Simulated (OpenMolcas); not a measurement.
**Mn³⁺ among point charges: CASSCF and CASPT2 levels and susceptibility**

Aim: the splitting of the states of Mn³⁺ in the field of 6 point charges, its lowest levels with spin-orbit coupling and its magnetic susceptibility.

Program: OpenMolcas 26.06. Level of theory: state-averaged CASSCF and CASPT2, spin-orbit coupling by RASSI with atomic mean-field integrals. These are calculated values, not measurements, unless marked.

### 1 What is computed

| Property | Result |
| --- | --- |
| Species | Mn³⁺ (manganese, Z = 25, 22 electrons) |
| Basis | ANO-RCC-VDZP [5s4p2d1f], 34 functions |
| Scalar Hamiltonian | DKH2, point nucleus |
| Inactive shells | 1s 2s 2p 3s 3p |
| Active space | 4 electrons in 5 orbitals (3d) |
| Some configurations of this space | 3d4 |
| Orbitals | optimised for each spin and parity, averaged over all roots |

Outer shells as boxes (Hund's rule):

3d4
```
3d [↑ ][↑ ][↑ ][↑ ][  ]
```

The ion sits among 6 point charges of -1.5 e arranged as a trigonal prism (D3h), 1.71 Å from the ion, with a polar angle of 45.2° against the regular 49.1°.

The work runs as a chain of OpenMolcas steps in one folder; each step below is one input file. Labels, J, g values, rates, χT and fits are worked out afterwards by a script from the matrices that RASSI stores.

### 2 One- and two-electron integrals

a.inp

```
&GATEWAY
Coord
1

Mn 0.0 0.0 0.0
Basis=ANO-RCC-VDZP
Group=NoSym
NoMove
AngMom=0.0 0.0 0.0
AMFI
XField
6 Angstrom 0
1.212777 0.000000 1.205517 -1.500000
-0.606388 1.050296 1.205517 -1.500000
-0.606388 -1.050296 1.205517 -1.500000
1.212777 0.000000 -1.205517 -1.500000
-0.606388 1.050296 -1.205517 -1.500000
-0.606388 -1.050296 -1.205517 -1.500000
&SEWARD
```

Launch:

```
$ OMP_NUM_THREADS=1 MOLCAS_MEM=1689 MOLCAS_PROJECT=a pymolcas a.inp > a.log
```

The log of the run:

```text
Basis set label: MN.ANO-RCC...5S4P2D1F.

      Electronic valence basis set:
      ------------------
      Associated Effective Charge  25.000000 au
      Associated Actual Charge     25.000000 au
      Nuclear Model: Point charge

      Shell  nPrim  nBasis  Cartesian Spherical Contaminant
         s      21       5        X
         p      15       4        X
         d      10       2                 X
         f       6       1                 X
                  Relativistic Douglas-Kroll-Hess integrals:
                    - DKH order of Hamiltonian: 2
                    - DKH order of Properties : 0
                  Atomic mean-field integrals
```

### 3 Reference wave functions, quintets, 5 roots

a.inp

```
&RASSCF
FileOrb=start.orb
Symmetry=1
Spin=5
nActEl=4 0 0
Inactive=9
Ras2=5
CIRoot=5 5 1
SDav=5
CIMx=300
Iter=120 100
PrWF=0.3
OrbListing=Nothing
MaxOrb=0
>>> COPY $Project.JobIph JOB001
```

start.orb holds the contracted functions of the basis, ordered by shell, or the orbitals of the step before.

The log of the run, shortened:

```text
[...]
      Number of active orbitals                  5
[...]
      Spin quantum number                      2.0
[...]
      Active orbitals                            5
[...]
      Number of CSFs                             5
      Number of root(s) required                 5
[...]
      Convergence after  9 iterations
[...]
      Natural orbitals and occupation numbers for root  1
      sym 1:   1.000000   0.000000   1.000000   1.000000   1.000000
      Natural orbitals and occupation numbers for root  2
      sym 1:   1.000000   1.000000   1.000000  -0.000000   1.000000
      Natural orbitals and occupation numbers for root  3
      sym 1:   1.000000   1.000000   0.000000   1.000000   1.000000
::    RASSCF root number  1 Total energy:  -1163.79173295
::    RASSCF root number  2 Total energy:  -1163.79173289
::    RASSCF root number  3 Total energy:  -1163.78214652
::    RASSCF root number  4 Total energy:  -1163.74658350
::    RASSCF root number  5 Total energy:  -1163.74658349
```

### 4 CASSCF: triplets, 45 roots

a.inp

```
&RASSCF
FileOrb=start.orb
Symmetry=1
Spin=3
nActEl=4 0 0
Inactive=9
Ras2=5
CIRoot=45 45 1
SDav=45
CIMx=300
Iter=120 100
PrWF=0.3
OrbListing=Nothing
MaxOrb=0
>>> COPY $Project.JobIph JOB002
```

The log of the run, shortened:

```text
[...]
      Number of active orbitals                  5
[...]
      Spin quantum number                      1.0
[...]
      Active orbitals                            5
[...]
      Number of CSFs                            45
      Number of root(s) required                45
[...]
      Convergence after  8 iterations
[...]
      Natural orbitals and occupation numbers for root  1
      sym 1:   1.772535   0.999423   0.170054   0.169772   0.888216
      Natural orbitals and occupation numbers for root  2
      sym 1:   0.888216   0.999423   0.169772   0.170054   1.772535
      Natural orbitals and occupation numbers for root  3
      sym 1:   1.003103   0.999995   0.500000   0.500001   0.996901
::    RASSCF root number  1 Total energy:  -1163.69289580
::    RASSCF root number  2 Total energy:  -1163.69289579
::    RASSCF root number  3 Total energy:  -1163.68883238
[...]
::    RASSCF root number 27 Total energy:  -1163.61767744
::    RASSCF root number 28 Total energy:  -1163.61767744
::    RASSCF root number 29 Total energy:  -1163.61415647
::    RASSCF root number 30 Total energy:  -1163.61415647
```

### 5 Reference wave functions, singlets, 50 roots

a.inp

```
&RASSCF
FileOrb=start.orb
Symmetry=1
Spin=1
nActEl=4 0 0
Inactive=9
Ras2=5
CIRoot=50 50 1
SDav=50
CIMx=300
Iter=120 100
PrWF=0.3
OrbListing=Nothing
MaxOrb=0
>>> COPY $Project.JobIph JOB003
```

The log of the run, shortened:

```text
[...]
      Number of active orbitals                  5
[...]
      Spin quantum number                      0.0
[...]
      Active orbitals                            5
[...]
      Number of CSFs                            50
      Number of root(s) required                50
[...]
      Convergence after  7 iterations
[...]
      Natural orbitals and occupation numbers for root  1
      sym 1:   0.076125   1.000017   0.076930   1.846973   0.999955
      Natural orbitals and occupation numbers for root  2
      sym 1:   0.076929   0.999985   0.076126   1.846973   0.999986
      Natural orbitals and occupation numbers for root  3
      sym 1:   1.424319   1.117546   0.170296   0.170296   1.117544
::    RASSCF root number  1 Total energy:  -1163.64277146
::    RASSCF root number  2 Total energy:  -1163.64277146
::    RASSCF root number  3 Total energy:  -1163.63657654
[...]
::    RASSCF root number 27 Total energy:  -1163.56845766
::    RASSCF root number 28 Total energy:  -1163.54747799
::    RASSCF root number 29 Total energy:  -1163.54746707
::    RASSCF root number 30 Total energy:  -1163.53176176
```

### 6 State interaction with spin-orbit coupling

a.inp

```
&RASSI
NrOfJobIphs=3 5 45 50
1 2 3 4 5
1 2 3 4 5 6 7 8 9 10 11 12 13 14 15 16 17 18 19 20 21 22 23 24 25 26 27
28 29 30 31 32 33 34 35 36 37 38 39 40 41 42 43 44 45
1 2 3 4 5 6 7 8 9 10 11 12 13 14 15 16 17 18 19 20 21 22 23 24 25 26 27
28 29 30 31 32 33 34 35 36 37 38 39 40 41 42 43 44 45 46 47 48 49 50
IphNames
JOB001
JOB002
JOB003
EJob
SpinOrbit
DIPRint=1.0
SOCoupling=1000.0
Subsets=2
Property=9
'ANGMOM' 1 'ANGMOM' 2 'ANGMOM' 3 'MLTPL  1' 1 'MLTPL  1' 2 'MLTPL  1' 3
'AMFI' 1 'AMFI' 2 'AMFI' 3
SOProperty=3
'ANGMOM' 1 'ANGMOM' 2 'ANGMOM' 3
```

The log of the run, shortened:

```text
SPIN-FREE ENERGIES:
  (Shifted by EMIN (a.u.) =      -1163.7917329496)
 SF State       Relative EMIN(au)   Rel lowest level(eV)    D:o, cm**(-1)      L_eff
     1             0.0000000000        0.0000000000              0.0000         2.0
     2             0.0000000553        0.0000015038              0.0121         2.0
     3             0.0095864253        0.2608599221           2103.9772         2.0
     4             0.0451494512        1.2285791560           9909.1592         2.0
     5             0.0451494570        1.2285793136           9909.1604         2.0
     6             0.0988371536        2.6894959630          21692.2479         4.1
     7             0.0988371572        2.6894960600          21692.2486         4.1
     8             0.1029005686        2.8000671173          22584.0644         5.0
     9             0.1029005686        2.8000671173          22584.0644         5.0
    10             0.1035072843        2.8165766917          22717.2231         4.1
[...]
Eigenvalues of complex Hamiltonian:
   -----------------------------------
  (Shifted by EMIN (a.u.) =      -1163.7917329496)
 SO State       Relative EMIN(au)   Rel lowest level(eV)    D:o, cm**(-1)     J-value
     1            -0.0011219061        0.0000000000              0.0000         1.9
     2            -0.0011219043        0.0000000492              0.0004         1.9
     3            -0.0009197242        0.0055016515             44.3738         2.2
     4            -0.0005332372        0.0160184967            129.1979         2.7
     5            -0.0002586476        0.0234904616            189.4633         2.6
     6            -0.0002585949        0.0234918955            189.4749         2.6
     7             0.0002236462        0.0366143449            295.3146         2.5
     8             0.0002236462        0.0366143447            295.3146         2.5
     9             0.0008197311        0.0528346406            426.1401         2.2
    10             0.0008197311        0.0528346404            426.1401         2.2
    11             0.0096396067        0.2928356829           2361.8791         2.6
[...]
```

These steps: 21 s of run time, 1 thread of Arm Neoverse V2, shared host.

States without spin-orbit coupling:

```csv
state,degeneracy,E (cm-1),free-ion L (%)
5E,2,0,D (100)
5A1,1,2104,D (100)
5E,2,9909,D (100)
3E,2,21692,G (40)
3E,2,22584,H (100)
3A2,1,22717,H (58)
3A1,1,23654,H (57)
3A2,1,23681,H (57)
3E,2,25233,H (79)
3E,2,25529,F (52)
3E,2,26427,H (84)
3E,2,27340,P (51)
3A2,1,29865,P (53)
3E,2,30012,F (51)
3A2,1,30285,F (91)
3A1,1,30339,F (91)
1E,2,32693,I (72)
3A1,1,33145,G (88)
3A2,1,33463,H (38)
1A1,1,34053,G (90)
1E,2,34406,I (100)
1A2,1,36191,I (81)
1A1,1,36232,I (81)
3A1,1,36237,G (53)
```

With spin-orbit coupling:

| E (cm-1) | Degeneracy | Label | 2S+1 | g |
| --- | --- | --- | --- | --- |
| 0.0 | 2 | E | 5 | 0.00 0.00 5.85 |
| 44.4 | 1 | A1 | 5 |  |
| 129.2 | 1 | A2 | 5 |  |
| 189.5 | 2 | E | 5 | 0.00 0.00 2.17 |
| 295.3 | 2 | E | 5 | 0.00 0.00 6.03 |
| 426.1 | 2 |  | 5 | 0.00 0.00 10.01 |
| 2362 | 2 | E | 5 | 0.00 0.00 7.98 |
| 2394 | 2 | E | 5 | 0.00 0.00 3.99 |
| 2404 | 1 | A1 | 5 |  |
| 9767 | 2 |  | 5 | 0.00 0.00 4.02 |
| 9960 | 2 | E | 5 | 0.00 0.00 0.02 |
| 10145 | 2 | E | 5 | 0.00 0.00 3.99 |
| 10324 | 2 |  | 5 | 0.00 0.00 7.99 |
| 10496 | 2 | E | 5 | 0.00 0.00 11.99 |
| 21552 | 1 | A2 | 3 |  |
| 21553 | 1 | A1 | 3 |  |
| 21835 | 2 | E | 3 | 0.00 0.00 3.95 |
| 22212 | 2 | E | 3 |  |
| 22588 | 2 | E | 3 | 0.00 0.00 5.97 |
| 22805 | 2 | E | 3 | 0.00 0.00 9.97 |
| 22882 | 1 | A1 | 3 |  |
| 22943 | 2 | E | 3 | 0.00 0.00 3.99 |
| 23011 | 2 |  | 3 | 0.00 0.00 13.97 |
| 23702 | 2 | E | 3 | 0.00 0.00 9.93 |

The table of states holds 24 of 66 computed; the rest, higher up, is left out. Labels of spin-orbit levels are those of the rotation subgroup (D3 for D3h). Principal g values are given for doublets only; a zero marks a field direction without first-order Zeeman splitting.

Powder χT (cm³ K/mol): 1.11 at 2 K, 1.18 at 5 K, 1.29 at 10 K, 1.46 at 20 K, 1.71 at 50 K, 1.93 at 100 K, 2.10 at 150 K, 2.24 at 200 K, 2.35 at 250 K, 2.44 at 300 K.

### 7 CASPT2: IPEA 0.25, imaginary shift 0.1 (closed shells correlated: 3s 3p)

a.inp

```
>>> COPY JOB001 $Project.JobIph
&CASPT2
Multistate=5 1 2 3 4 5
NoMult
Frozen=5
IPEA=0.25
Imaginary=0.1
MaxIter=60
WThr=0.0 0.3 0.05
PrWF=0.5
NoMix
>>> COPY JOB002 $Project.JobIph
&CASPT2
Multistate=45 1 2 3 4 5 6 7 8 9 10 11 12 13 14 15 16 17 18 19 20 21 22
23 24 25 26 27 28 29 30 31 32 33 34 35 36 37 38 39 40 41 42 43 44 45
NoMult
Frozen=5
IPEA=0.25
Imaginary=0.1
MaxIter=60
WThr=0.0 0.3 0.05
PrWF=0.5
NoMix
>>> COPY JOB003 $Project.JobIph
&CASPT2
Multistate=50 1 2 3 4 5 6 7 8 9 10 11 12 13 14 15 16 17 18 19 20 21 22
23 24 25 26 27 28 29 30 31 32 33 34 35 36 37 38 39 40 41 42 43 44 45 46
47 48 49 50
NoMult
Frozen=5
IPEA=0.25
Imaginary=0.1
MaxIter=60
WThr=0.0 0.3 0.05
PrWF=0.5
NoMix
```

The log of the run, shortened:

```text
[...]
      Active orbitals                            5
[...]
      E2 (Variational):          -0.2653178530
      Total energy:           -1164.0570508026
[...]
::    CASPT2 Root  1     Total energy:  -1164.05705080
::    CASPT2 Root  2     Total energy:  -1164.05705075
[...]
::    CASPT2 Root 27     Total energy:  -1163.85622856
::    CASPT2 Root 28     Total energy:  -1163.82990150
::    CASPT2 Root 29     Total energy:  -1163.82992699
::    CASPT2 Root 30     Total energy:  -1163.82005736
```

Time for this run: 7.9 s (1 thread of Arm Neoverse V2, shared host).

SS-CASPT2: lowest energy less the reference's lowest, -0.2653 hartree; reference weights 0.942 to 0.960.

States without spin-orbit coupling:

| state | degeneracy | E (cm-1) | free-ion L (%) |
| --- | --- | --- | --- |
| 5E | 2 | 0 | D (100) |
| 5A1 | 1 | 2846 | D (100) |
| 5E | 2 | 10550 | D (100) |
| 3E | 2 | 19224 | G (40) |
| 3E | 2 | 20717 | H (100) |
| 3A2 | 1 | 21307 | H (58) |
| 3A1 | 1 | 21434 | H (57) |
| 3A2 | 1 | 21443 | H (57) |
| 3E | 2 | 22006 | F (52) |
| 3E | 2 | 23745 | H (79) |
| 3E | 2 | 23766 | P (51) |
| 3E | 2 | 25720 | H (84) |
| 3A2 | 1 | 26834 | P (53) |
| 3A1 | 1 | 26925 | F (91) |
| 3A2 | 1 | 26928 | F (91) |
| 3E | 2 | 28325 | F (51) |
| 1A1 | 1 | 28577 | G (90) |
| 1E | 2 | 30563 | I (72) |
| 3A1 | 1 | 30896 | G (88) |
| 3A2 | 1 | 31268 | H (38) |
| 1E | 2 | 31443 | G (91) |
| 1E | 2 | 32101 | I (100) |
| 1E | 2 | 32656 | I (48) |
| 1A1 | 1 | 33415 | I (81) |

With spin-orbit coupling:

```csv
E (cm-1),Degeneracy,Label,2S+1,g
0,2,E,5,0.00 0.00 5.91
53,1,A1,5,
120,1,A2,5,
190,2,E,5,0.00 0.00 2.11
290,2,E,5,0.00 0.00 6.02
420,2,,5,0.00 0.00 10.01
3090,2,E,5,0.00 0.00 7.99
3110,2,E,5,0.00 0.00 4.00
3120,1,A1,5,
10390,1,A1,5,
10390,1,A2,5,
10590,2,E,5,0.00 0.00 0.02
10780,2,E,5,0.00 0.00 3.99
10950,2,,5,0.00 0.00 7.99
11120,2,E,5,0.00 0.00 11.99
19080,1,A2,3,
19080,1,A1,3,
19350,2,E,3,0.00 0.00 3.98
19720,2,E,3,0.00 0.00 0.02
20710,2,E,3,0.00 0.00 5.97
20930,2,E,3,0.00 0.00 9.97
21140,2,,3,0.00 0.00 13.97
21400,1,A1,3,
21480,2,E,3,0.00 0.00 9.95
```

Powder χT (cm³ K/mol): 1.13 at 2 K, 1.19 at 5 K, 1.28 at 10 K, 1.45 at 20 K, 1.73 at 50 K, 1.98 at 100 K, 2.16 at 150 K, 2.30 at 200 K, 2.41 at 250 K, 2.49 at 300 K.

### 8 The methods side by side

A. CASSCF
B. SS-CASPT2, IPEA 0.25, imaginary shift 0.1 (closed shells correlated: 3s 3p)

```csv
method,ground state,first state of that spin (cm-1),first gap with spin-orbit (cm-1),χT at 300 K
A,5E,5A1 2104,44.4,2.44
B,5E,5A1 2846,53.0,2.49
```

### 9 What came out

| quantity | value |
| --- | --- |
| method | SS-CASPT2, IPEA 0.25, imaginary shift 0.1 (closed shells correlated: 3s 3p) |
| spin-free ground state | 5E, 2-fold in its orbital part |
| first state of the same spin within the active space | 5A1 at 2850 cm⁻¹ |
| lowest level | 2-fold E, g = 0.00, 0.00, 5.91 |
| next level | 53.0 cm⁻¹ |
| χT at 300 K | 2.49 cm³ K/mol |
| effective moment at 300 K | 4.47 μB |

Cost by method:

```csv
method,time of its own steps,time with the reference
A. CASSCF,21 s,21 s
"B. SS-CASPT2, IPEA 0.25, imaginary shift 0.1, +3s 3p",7.9 s,29 s
```

Times are of one thread on a shared host.

The spin-free ground state (5E) comes to 100 % from free-ion D terms and keeps the highest spin of the shell. χT at 300 K is 2.49, against 3.01 cm³ K/mol for the spin alone, so spin-orbit coupling lowers it. An active space of the d shell alone favours high spin; real ions in strong fields can be low spin. CASPT2 does not keep the components of a term degenerate, and the means are used. The field of point charges can differ much from that of real complexes. With metal d orbitals alone active, the gaps between spin states are rough; where two lie within a few thousand cm-1, their order is open. This is an electrostatic model: the charges have no orbitals.
